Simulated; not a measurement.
# AsN: a trial structure relaxed, part 3 of 4

The task: take a trial cell of AsN to zero force and stress.

DFT PBE, scalar-relativistic, plane waves, PAW.

### Step 4. Full relaxation

The end of the coarse run is the new start.

input.yaml reads:

```yaml
crystal:
  lattice:
    - [2.9676045742, -0.0053277136, 0.0]
    - [-1.4797762904, 2.5744206592, 0.0]
    - [0.0, 0.0, 23.9245414]
  atoms:
    - { symbol: As, position: [0.9939991823, 0.9945066776, 0.3333119354] }
    - { symbol: "N", position: [0.6607473377, 0.3279748124, 0.2936593302] }
  periodic: [true, true, false]
basis:
  ecutwfc: 420
kpoints:
  mp_grid: { grid: [10, 10, 1] }
hamiltonian:
  xc: pbe
scf:
  occupations: { method: gaussian, width: 0.02 }
output:
  forces: true
  stress: true
  eigenvalues: true
  write_density: true
  write_potential: true
  elf: true
  volumetric_format: npy
relax:
  adjacent_minimum: "off"
  f_tol: 0.01
  max_steps: 80
  cell: { stress_2d_tol: 0.02 }
```

Command:

```
dft run input.yaml --threads 1 --pin off --max-ram 2048MiB --backend cpu --events-out ev --progress --plain --runs-dir out
```

Log:

```text
Warning: crystal.periodic: the lattice vector that does not repeat stood 0.000° off the slab's normal, 23.925 Å along it as the deck builds it. The run solves the slab on a vector along the normal, 25.697 Å long, with every atom where it was (on the deck's vector they left 22.98 Å outside them, and the widest stretch free of ions among them is 0.95 Å). A fractional position that the run reports is one of the run's cell, which starts as this one, and not of the deck's: it goes into a deck with that cell's vectors. The slab on that cell runs as it stands in a deck that lists each atom with its symbol and moment, types crystal.periodic and leaves out crystal.checkpoint, crystal.saddle_side, crystal.structure_sha256, crystal.space_group, crystal.setting, crystal.reduce_to_primitive, crystal.supercell, crystal.defects and each atom's wyckoff. Where those keys changed the vectors of the plane, lay the indices of each lattice_plane and lattice_line anew on these rows. Along the normal they count this vector already. An outside_sphere can name other atoms there (type this run's as sites). In the order of the run's atom list the slab is: crystal.lattice: [[2.9676045742, -0.0053277136, 0.0], [-1.4797762904, 2.5744206592, 0.0], [-0.0, -0.0, 25.69734078945051]]; position: [0.9939991822999998, 0.9945066776000001, 0.3103175251839722]; position: [0.6607473377000002, 0.3279748124, 0.2734004603990155];
Warning: RAYON_NUM_THREADS=1 ignored (pool sized by the plan → 1); use --threads N
crystal.periodic: the lattice vector that does not repeat stood 0.000° off the slab's normal, 23.925 Å along it as the deck builds it. The run solves the slab on a vector along the normal, 25.697 Å long, with every atom where it was (on the deck's vector they left 22.98 Å outside them, and the widest stretch free of ions among them is 0.95 Å). A fractional position that the run reports is one of the run's cell, which starts as this one, and not of the deck's: it goes into a deck with that cell's vectors. The slab on that cell runs as it stands in a deck that lists each atom with its symbol and moment, types crystal.periodic and leaves out crystal.checkpoint, crystal.saddle_side, crystal.structure_sha256, crystal.space_group, crystal.setting, crystal.reduce_to_primitive, crystal.supercell, crystal.defects and each atom's wyckoff. Where those keys changed the vectors of the plane, lay the indices of each lattice_plane and lattice_line anew on these rows. Along the normal they count this vector already. An outside_sphere can name other atoms there (type this run's as sites). In the order of the run's atom list the slab is: crystal.lattice: [[2.9676045742, -0.0053277136, 0.0], [-1.4797762904, 2.5744206592, 0.0], [-0.0, -0.0, 25.69734078945051]]; position: [0.9939991822999998, 0.9945066776000001, 0.3103175251839722]; position: [0.6607473377000002, 0.3279748124, 0.2734004603990155];
Engine: dft, aarch64-unknown-linux-gnu
Pseudopotentials: kind: paw
Pseudopotential: As, paw, valence charge 15, recommended cutoff 420 eV (normal), As.paw
Pseudopotential: N, paw, valence charge 5, recommended cutoff 420 eV (normal), N.paw
Functional definition: PBE
  parameter kappa = 0.804
  parameter beta = 0.06672455060314922
  exchange = pbe_x(kappa = kappa, mu = beta*pi^2/3)
  correlation = pbe_c(beta = beta)
Crystal: 2 atoms, lattice volume = 196.122 Å³
Basis set: ecut = 420 eV, 3745 PW (Γ), exchange–correlation on 40×40×360 points (8 copies of the dense FFT grid, shifted against one another)
Bands: 14, of which v1, the nominal top of the filled ones, is band 10 counted from 1 (9 counted from 0)
Symmetry: 1 space group operations
Space group: P1 (ITA 1), of the structure as read, at distance tolerance 5.8e-5 Å
k-points: 52 of 100 (time reversal used)
Non-local potential: As, projectors of the file, l = 0: 2, l = 1: 2, l = 2: 3, l = 3: 1
Non-local potential: N, projectors of the file, l = 0: 2, l = 1: 2, l = 2: 1
PAW form: soft (Blöchl's): semilocal exchange-correlation on the pseudo side does not see the compensation charge
PAW one-centre angular grid: As, 590 points (default); XC on 64 Gauss nodes
PAW one-centre angular grid: N, 110 points (default); XC on 64 Gauss nodes
Initial density: superposition of atomic densities (neutral atoms: chi_scale 0, normalization atom), corrected by the library's trained network
Initial wavefunctions: pseudopotential atomic-orbital guess
Functional: x = pbe(κ = 0.804, μ = 0.2195149727645171), c = pbe(β = 0.06672455060314922)
SCF iter   1: F=—  HF=-5238.860138 eV  |F-HF|=—  |Δ(HF+E_count)|=         —  Δρ=2.34e-3  dr2=1.19e-2  ethr=1.77e-3  ⟨swp⟩=11.5  Hψ=6208  notcnv=0
preconditioner: auto → none  [insulator: Δε(μ)=2.031 eV  Ē_g=12.379 eV  σ=0.020 eV  W_gap=1.00  n_scr=14 (ndim 8)  ℏωp=8.4 eV  f_vac=0.814  D(μ)=0.00/eV (n_scr^D=0)  ε∞_Penn≈1.5]
SCF iter   2: F=—  HF=-5238.858906 eV  |F-HF|=—  |Δ(HF+E_count)|=   1.23e-3  Δρ=9.01e-4  dr2=1.74e-3  ethr=5.95e-5  ⟨swp⟩=4.7  Hψ=2385  notcnv=0
SCF iter   3: F=—  HF=-5238.860207 eV  |F-HF|=—  |Δ(HF+E_count)|=   1.30e-3  Δρ=9.40e-4  dr2=4.97e-3  ethr=8.70e-6  ⟨swp⟩=3.6  Hψ=1525  notcnv=0  defer=1  recentre
SCF iter   4: F=—  HF=-5238.859640 eV  |F-HF|=—  |Δ(HF+E_count)|=   5.67e-4  Δρ=3.38e-4  dr2=3.01e-4  ethr=8.70e-6  ⟨swp⟩=2.9  Hψ=1232  notcnv=0
SCF iter   5: F=—  HF=-5238.859828 eV  |F-HF|=—  |Δ(HF+E_count)|=   1.88e-4  Δρ=5.80e-5  dr2=4.48e-6  ethr=1.50e-6  ⟨swp⟩=3.2  Hψ=1328  notcnv=0
SCF iter   6: F=—  HF=-5238.859839 eV  |F-HF|=—  |Δ(HF+E_count)|=   1.16e-5  Δρ=1.82e-5  dr2=4.63e-7  ethr=2.24e-8  ⟨swp⟩=3.5  Hψ=1688  notcnv=0
iter 7 did not close the SCF: its close was put off until two iterations running show no level that it waits for move by more than its bar (scf_convergence_deferred on its scf_iter line)
SCF iter   7: F=-5238.859840 eV  HF=-5238.859840 eV  |F-HF|=3.13e-9  |Δ(HF+E_count)|=   8.94e-7  Δρ=2.64e-6  dr2=1.40e-8  ethr=5.00e-10  ⟨swp⟩=21.2  Hψ=7402  notcnv=0
iter 8 did not close the SCF: its close was put off until two iterations running show no level that it waits for move by more than its bar (scf_convergence_deferred on its scf_iter line)
SCF iter   8: F=-5238.859840 eV  HF=-5238.859840 eV  |F-HF|=6.15e-9  |Δ(HF+E_count)|=   9.40e-9  Δρ=1.07e-6  dr2=2.66e-9  ethr=6.99e-11  ⟨swp⟩=9.1  Hψ=5234  notcnv=0
SCF iter   9: F=-5238.859840 eV  HF=-5238.859840 eV  |F-HF|=6.96e-10  |Δ(HF+E_count)|=   2.32e-9  Δρ=5.02e-7  dr2=7.06e-10  ethr=1.33e-11  ⟨swp⟩=8.7  Hψ=5331  notcnv=0
SCF 1 converged in 9 iterations: F = -5238.859840 eV  dr2 = 7.06e-10
relax step   1: F+E_penalty+E_count = -5238.85984015 eV  Δ(F+E_penalty+E_count) = +0.000e0 eV  max|allowed force component| = 1.397e-2 eV/Å  Δτ_max = 0.0000 Å  P = -0.115 N/m  Ω = 196.122 Å³  fix = [c, alpha, beta]  reactions: c +0.000 N/m; alpha +0.000, beta +0.000 N/m/rad  (9 SCF iters, dr2 threshold 1.00e-7 eV, accepted)
Crystal: 2 atoms, lattice volume = 195.744 Å³
Basis set: ecut = 420 eV, 3733 PW (Γ), exchange–correlation on 40×40×360 points (8 copies of the dense FFT grid, shifted against one another)
Initial density: handed on by an earlier stage of this run
Initial wavefunctions: those handed on with the density
iter 1 solved again at ethr=1.68e-7 eV; its pass at ethr=3.10e-3 eV (dr2=3.36e-5 eV) is discarded
SCF iter   1: F=—  HF=-5238.860024 eV  |F-HF|=—  |Δ(HF+E_count)|=         —  Δρ=1.08e-4  dr2=3.77e-5  ethr=1.68e-7  ⟨swp⟩=3.7  Hψ=5627  notcnv=0
preconditioner: auto → none  [insulator: Δε(μ)=1.997 eV  Ē_g=12.434 eV  σ=0.020 eV  W_gap=1.00  n_scr=14 (ndim 8)  ℏωp=8.4 eV  f_vac=0.811  D(μ)=0.00/eV (n_scr^D=0)  ε∞_Penn≈1.5]
SCF iter   2: F=—  HF=-5238.860026 eV  |F-HF|=—  |Δ(HF+E_count)|=   1.87e-6  Δρ=1.37e-4  dr2=1.11e-4  ethr=1.68e-7  ⟨swp⟩=3.3  Hψ=1377  notcnv=0
SCF iter   3: F=—  HF=-5238.860012 eV  |F-HF|=—  |Δ(HF+E_count)|=   1.41e-5  Δρ=5.80e-5  dr2=1.26e-5  ethr=1.68e-7  ⟨swp⟩=2.9  Hψ=1044  notcnv=0
SCF iter   4: F=—  HF=-5238.860010 eV  |F-HF|=—  |Δ(HF+E_count)|=   1.61e-6  Δρ=1.92e-5  dr2=5.01e-7  ethr=6.28e-8  ⟨swp⟩=2.0  Hψ=932  notcnv=0
SCF iter   5: F=-5238.860010 eV  HF=-5238.860010 eV  |F-HF|=1.15e-9  |Δ(HF+E_count)|=   8.05e-9  Δρ=3.12e-6  dr2=7.44e-9  ethr=2.14e-10  ⟨swp⟩=13.3  Hψ=7040  notcnv=0
SCF 2 converged in 5 iterations: F = -5238.860010 eV  dr2 = 7.44e-9
relax step   2: F+E_penalty+E_count = -5238.86001027 eV  Δ(F+E_penalty+E_count) = -1.701e-4 eV  max|allowed force component| = 1.681e-2 eV/Å  Δτ_max = 0.0014 Å  P = -0.016 N/m  Ω = 195.744 Å³  energy of the carried Pulay correction = +1.091e-4 eV  fix = [c, alpha, beta]  reactions: c -0.000 N/m; alpha +0.000, beta +0.000 N/m/rad  (5 SCF iters, dr2 threshold 4.27e-8 eV, accepted)
Crystal: 2 atoms, lattice volume = 195.769 Å³
iter 1 solved again at ethr=1.60e-8 eV; its pass at ethr=3.10e-3 eV (dr2=3.21e-6 eV) is discarded
SCF iter   1: F=—  HF=-5238.860018 eV  |F-HF|=—  |Δ(HF+E_count)|=         —  Δρ=4.46e-5  dr2=3.37e-6  ethr=1.60e-8  ⟨swp⟩=3.2  Hψ=4992  notcnv=0
preconditioner: auto → none  [insulator: Δε(μ)=1.996 eV  Ē_g=12.433 eV  σ=0.020 eV  W_gap=1.00  n_scr=14 (ndim 8)  ℏωp=8.4 eV  f_vac=0.811  D(μ)=0.00/eV (n_scr^D=0)  ε∞_Penn≈1.5]
SCF iter   2: F=—  HF=-5238.860011 eV  |F-HF|=—  |Δ(HF+E_count)|=   7.21e-6  Δρ=1.31e-5  dr2=2.15e-7  ethr=1.60e-8  ⟨swp⟩=2.7  Hψ=1098  notcnv=0
SCF iter   3: F=—  HF=-5238.860011 eV  |F-HF|=—  |Δ(HF+E_count)|=   2.39e-8  Δρ=8.96e-6  dr2=2.92e-7  ethr=8.83e-11  ⟨swp⟩=16.3  Hψ=6950  notcnv=0
SCF iter   4: F=—  HF=-5238.860011 eV  |F-HF|=—  |Δ(HF+E_count)|=   1.65e-8  Δρ=6.25e-6  dr2=1.53e-7  ethr=1.07e-9  ⟨swp⟩=2.1  Hψ=863  notcnv=0
SCF iter   5: F=—  HF=-5238.860011 eV  |F-HF|=—  |Δ(HF+E_count)|=   1.50e-8  Δρ=2.91e-6  dr2=2.91e-8  ethr=7.65e-10  ⟨swp⟩=1.0  Hψ=728  notcnv=0
SCF iter   6: F=-5238.860011 eV  HF=-5238.860011 eV  |F-HF|=4.75e-10  |Δ(HF+E_count)|=   2.42e-9  Δρ=5.92e-7  dr2=7.15e-10  ethr=8.83e-11  ⟨swp⟩=13.0  Hψ=5218  notcnv=0
SCF 3 converged in 6 iterations: F = -5238.860011 eV  dr2 = 7.15e-10
relax step   3: F+E_penalty+E_count = -5238.86001090 eV  Δ(F+E_penalty+E_count) = -6.284e-7 eV  max|allowed force component| = 4.750e-3 eV/Å  Δτ_max = 0.0004 Å  P = -0.014 N/m  Ω = 195.769 Å³  energy of the carried Pulay correction = +1.018e-4 eV  fix = [c, alpha, beta]  reactions: c +0.000 N/m; alpha +0.000, beta +0.000 N/m/rad  (6 SCF iters, dr2 threshold 1.77e-8 eV, accepted)
[... 13 lines left out ...]
relax step   4: F+E_penalty+E_count = -5238.85987551 eV  Δ(F+E_penalty+E_count) = +1.354e-4 eV  max|allowed force component| = 4.750e-3 eV/Å  Δτ_max = 0.0000 Å  P = -0.017 N/m  Ω = 195.769 Å³  fix = [c, alpha, beta]  reactions: c +0.000 N/m; alpha +0.000, beta +0.000 N/m/rad  stress off target by 2.10e-2 N/m on what of the cell is left free  SCF on the basis re-selected at this cell (its energy is not comparable with the rows above)  (8 SCF iters)
[... 10 lines left out ...]
relax step   5: F+E_penalty+E_count = -5238.85988730 eV  Δ(F+E_penalty+E_count) = -1.178e-5 eV  max|allowed force component| = 5.636e-5 eV/Å  Δτ_max = 0.0001 Å  P = -0.001 N/m  Ω = 195.734 Å³  energy of the carried Pulay correction = +1.033e-5 eV  fix = [c, alpha, beta]  reactions: c -0.000 N/m; alpha +0.000, beta +0.000 N/m/rad  (5 SCF iters, dr2 threshold 9.18e-10 eV, accepted)
iter 1 solved again at ethr=7.13e-7 eV; its pass at ethr=3.10e-3 eV (dr2=1.43e-4 eV) is discarded
SCF iter   1: F=—  HF=-5238.859887 eV  |F-HF|=—  |Δ(HF+E_count)|=         —  Δρ=9.53e-7  dr2=1.21e-9  ethr=7.13e-7  ⟨swp⟩=5.7  Hψ=9542  notcnv=0
eigensolver tolerance schedule: the retry pair's looser diagonalisation over-reported the residual by 118107.64 of it (diagonalisation noise at an unbounded share of the residual, at the tolerance the schedule requests for it); recorded, not acted on — ethr = c·dr2/N_el stays at c = 1.0e-1
preconditioner: auto → none  [insulator: Δε(μ)=1.996 eV  Ē_g=12.436 eV  σ=0.020 eV  W_gap=1.00  n_scr=14 (ndim 8)  ℏωp=8.4 eV  f_vac=0.811  D(μ)=0.00/eV (n_scr^D=0)  ε∞_Penn≈1.5]
SCF iter   2: F=—  HF=-5238.859887 eV  |F-HF|=—  |Δ(HF+E_count)|=   2.98e-7  Δρ=7.24e-7  dr2=1.43e-9  ethr=6.04e-12  ⟨swp⟩=6.4  Hψ=2729  notcnv=0
SCF iter   3: F=—  HF=-5238.859887 eV  |F-HF|=—  |Δ(HF+E_count)|=  5.48e-10  Δρ=4.05e-7  dr2=3.51e-10  ethr=6.04e-12  ⟨swp⟩=3.1  Hψ=1344  notcnv=0
SCF iter   4: F=—  HF=-5238.859887 eV  |F-HF|=—  |Δ(HF+E_count)|=  6.37e-11  Δρ=4.64e-7  dr2=1.16e-9  ethr=1.75e-12  ⟨swp⟩=2.9  Hψ=1408  notcnv=0  recentre
SCF iter   5: F=—  HF=-5238.859887 eV  |F-HF|=—  |Δ(HF+E_count)|=  1.74e-10  Δρ=6.10e-8  dr2=1.49e-11  ethr=1.75e-12  ⟨swp⟩=3.0  Hψ=1128  notcnv=0
SCF iter   6: F=-5238.859887 eV  HF=-5238.859887 eV  |F-HF|=1.00e-11  |Δ(HF+E_count)|=  2.36e-11  Δρ=1.66e-8  dr2=6.00e-13  ethr=1.00e-12  ⟨swp⟩=9.5  Hψ=5084  notcnv=0
SCF 6 converged in 6 iterations: F = -5238.859887 eV  dr2 = 6.00e-13
relax step   6: F+E_penalty+E_count = -5238.85988730 eV  Δ(F+E_penalty+E_count) = -1.673e-10 eV  max|allowed force component| = 5.408e-5 eV/Å  Δτ_max = 0.0000 Å  P = -0.001 N/m  Ω = 195.734 Å³  fix = [c, alpha, beta]  reactions: c +0.000 N/m; alpha +0.000, beta +0.000 N/m/rad  stress off target by 1.35e-3 N/m on what of the cell is left free  SCF on the basis re-selected at this cell (its energy is not comparable with the rows above)  (6 SCF iters)
basis re-selected at this cell: Δ(F+E_penalty+E_count) = -1.673e-10 eV, ΔP = -0.000 N/m vs the last step (what re-selecting the basis moved, of the pressure what is left beyond the Pulay correction that the steps carried, after the strain that the cell walked since its last selection, with what the two solves' SCF thresholds leave and, on support functions, any second-order correction that the steps lacked; it is no measure of the basis error at this ecutwfc). This SCF's stress stands 1.35e-3 N/m from its target on what of the cell is left free (relax.cell.stress_2d_tol is 2.00e-2 N/m) and its largest allowed force component is 5.41e-5 eV/Å (relax.f_tol is 1.00e-2 eV/Å): within both
WARN: The output density's exchange-correlation potential varies sharply where the density is thin. Do not read a vacuum level from v_tot or v_xc, or from such a field of the output density. On a cell that repeats whose density bears no net charge and no dipole along the vacuum's axis use v_es (v_loc + v_h of the components); under efield.dipole_correction with no amplitude use v_es + v_field, which holds any external_charges[].barrier, or the levels of the report's work_function block, which leave it out; under a non-zero efield.amplitude the vacuum is tilted and has no level; on a cell that repeats and bears such a dipole with no correction it is tilted too, and efield.dipole_correction with no amplitude gives each side of its ramp a level where efield: is served; in a cell that repeats whose density bears a net charge (total_charge, or a fill off its count) it is curved and has none; of a slab under crystal.periodic whose density bears no net charge use v_es, which has a level on each side, short of where the two are joined; of another it falls or rises all the way out and has none; of a slab beside external_charges read slab_vacuum_level instead, which it has where they leave it neutral. The grid or the basis barely resolves most such structure, and the values can differ between equally converged runs; as a rule a tighter scf.convergence.dr2_threshold does not remove it. Where the density itself ripples (under the LDA too) a higher basis.ecutwfc lessens it. The files hold the spikes' plane waves up to the density's cutoff. Files: v_tot_of_output_density and the like, and their columns of v_z.tsv (output.write_potential); v_xc_of_output_density and the like, and their columns of v_comp_z.tsv (output.write_potential_components). Measured: with its Gaussian average of σ = 0.25 Å subtracted twice, the exchange-correlation potential is over 0.1 eV at 19 of the grid points where the equally averaged density (valence and model cores) is under 1e-3 e/Å³, and 0.288 eV at the most among them, at an averaged density of 9.7e-8 e/Å³. The input density's (outcome.potential() and, of a run that writes arrays, v_tot and v_xc) is over 0.1 eV, so measured, at 19 points of its own thin density, 0.286 eV at the most. See output.write_potential in the manual, Limitations
SCF converged after 6 iterations
Free energy (F): -5238.859887 eV
Harris-Foulkes:  -5238.859887 eV  (|F-HF|=1.00e-11)
Internal energy: -5238.859887 eV  (E = F + TS)
E sigma→0 (E₀):  -5238.859887 eV
Fermi energy:    -5.648877 eV
--- Per-component energies (eV) ---
  E_band       = -554.415754
  E_kinetic    = 229.930481
  E_local      = -28805.398943  (includes V_loc(G=0)·N_el)
  E_nonlocal   = -623.003318
  E_hartree    = 14292.953096
  E_xc         = -138.265488
  E_vxc        = -154.186340  (∫ρ·V_xc dr)
  E_paw        = -1962.597049  (= ΣΔE_a)
  E_vpaw       = 212.336059  (= ΣTr[D̂ρ^β])
  E_aug_tail   = 0.000094  (compensation charges beyond the density's cutoff)
  E_ewald      = 11767.521240
  E_smearing   = -0.000000  (= −TS)
  E_closure    = -0.000000  (closes the sum)
  Σ components = -5238.859887   (vs F -5238.859887, Δ=0.00e0)
--- Forces (eV/Å), atoms counted from 1 ---
  atom   1  As    -0.00001758    -0.00003642     0.00005399
  atom   2  N      0.00001759     0.00003645    -0.00005418
  max |Σ_I F_I| component: 1.90e-7 eV/Å
--- 2D stress c σ (N/m, compression-positive) ---
       -0.000401       0.000235       0.000000
        0.000235      -0.001292      -0.000000
        0.000000      -0.000000      -0.000000
  P = ½ c Tr σ = -0.0008 N/m
--- Band table (eV; the first three rows and the last of 52) ---
  k-point 0: bands = ["-42.3522", "-42.3522", "-42.2100", "-42.2100", "-42.1958", "-24.3733", "-14.2918", "-8.1606", "-8.1606", "-7.0278", "-4.0275", "-1.2273 (-1.2369°)", "-0.2374", "-0.2085"]
  k-point 1: bands = ["-42.3530", "-42.3481", "-42.2124", "-42.2106", "-42.1931", "-24.1931", "-14.2092", "-9.1643", "-8.3873", "-6.8843", "-3.3426", "-1.0529 (-1.0579°)", "-0.8229", "-0.0182"]
  k-point 2: bands = ["-42.3555", "-42.3374", "-42.2182", "-42.2120", "-42.1861", "-23.6647", "-14.1625", "-10.7518", "-8.9140", "-6.7009", "-3.0657", "-1.4836 (-1.4836°)", "-0.1836", "0.3220"]
  k-point 51: bands = ["-42.3633", "-42.3093", "-42.2329", "-42.2156", "-42.1673", "-21.3479", "-17.0951", "-10.2879", "-10.0064", "-7.8853", "-4.6510", "-0.9471", "0.4929", "2.6575"]
  ° read free of the cell's end (the report's vacuum.weakly_bound_levels)
--- Relaxed structure (4 steps of the walk, 4 accepted, 2 SCFs on fresh bases) ---
  F+E_penalty+E_count = -5238.85988730 eV   max|allowed force component| = 5.408e-5 eV/Å   (the final SCF, on the basis selected at the relaxed cell)
  cell:  # Å, volume = 195.7338 Å³
    - [2.9656549800493046, -0.0049916176527082, 8.965363450317265e-115]
    - [-1.4785189730046377, 2.5708553968734704, -1.7905829364029656e-114]
    - [7.739264591037938e-114, -1.342470569371191e-113, 25.69734078945051]
  atoms:
    - { symbol: As, position: [0.9940402452558622, 0.9945744407571179, 0.3103503942411334] }
    - { symbol: N, position: [0.6607062747441377, 0.32790704924288205, 0.27336759134185423] }
```

Wall time 99 s (1 thread of Arm Neoverse V2, shared host); peak memory 0.46 GiB.

Relaxation path:

```csv
step,energy from step 1 (eV/cell),largest force component (eV/Å),area (Å²)
1,0.0000,0.0140,7.632
2,-0.0002,0.0168,7.617
3,-0.0002,0.0047,7.618
4,0.0000,0.0047,7.618
5,0.0000,0.0001,7.617
6,0.0000,0.0001,7.617
```

Step 1 is the start. The plane-wave basis is chosen anew at steps 4, 6, where the geometry repeats and the energy can jump. The program itself set the box along c to 25.7 Å, to cut off the images.

```csv
,before,after
a (Å),2.968,2.966
b (Å),2.969,2.966
γ (°),120.0,120.0
area (Å²/atom),3.82,3.81
thickness between outermost nuclei (Å),0.95,0.95
shortest distance (Å),1.959,1.958
layer group,p3m1 (No. 69),p3m1 (No. 69)
```

Density in a lattice plane of the grid's cell (edges 2.97 and 25.70 Å, at 0.328 of the third edge), which holds N.

Values in e/Å³, 12 rows by 6 columns:
```
0.00 0.00 0.00 0.00 0.00 0.00
0.00 0.00 0.00 0.00 0.00 0.00
0.00 0.00 0.00 0.00 0.00 0.00
0.00 0.00 0.00 0.00 0.00 0.00
0.00 0.00 0.00 0.00 0.00 0.00
0.00 0.00 0.00 0.00 0.00 0.00
0.00 0.00 0.00 0.00 0.00 0.00
0.29 0.39 0.27 0.14 0.10 0.15
0.15 0.06 0.16 0.81 1.70 0.74
0.00 0.00 0.00 0.00 0.00 0.00
0.00 0.00 0.00 0.00 0.00 0.00
0.00 0.00 0.00 0.00 0.00 0.00
```
Columns run along the first of these edges and rows up along the second, over one cell in 6 and 12 even steps from the bottom left corner. Atoms in the plane (fractional): N at (0.66, 0.27).

ELF in the same plane.

Values, 12 rows by 6 columns:
```
0.00 0.00 0.00 0.00 0.00 0.00
0.00 0.00 0.00 0.00 0.00 0.00
0.00 0.00 0.00 0.00 0.00 0.00
0.00 0.00 0.00 0.00 0.00 0.00
0.00 0.00 0.00 0.00 0.00 0.00
0.00 0.00 0.00 0.00 0.00 0.00
0.01 0.03 0.01 0.00 0.00 0.00
0.59 0.71 0.57 0.19 0.08 0.22
0.41 0.05 0.47 0.87 0.91 0.86
0.00 0.00 0.00 0.01 0.02 0.01
0.00 0.00 0.00 0.00 0.00 0.00
0.00 0.00 0.00 0.00 0.00 0.00
```
Columns run along the first of these edges and rows up along the second, over one cell in 6 and 12 even steps from the bottom left corner. Atoms in the plane (fractional): N at (0.66, 0.27).

Both are smooth fields of the valence electrons: close to the nuclei they are not physical.

The highest ELF values outside the cores: 0.95 beside As, off the lines to its neighbours, 1.4 Å from As; 0.93 beside N, off the lines to its neighbours, 0.8 Å from N; 0.84 on the N–As line, 0.7 Å from N.

[end of part 3 of 4]
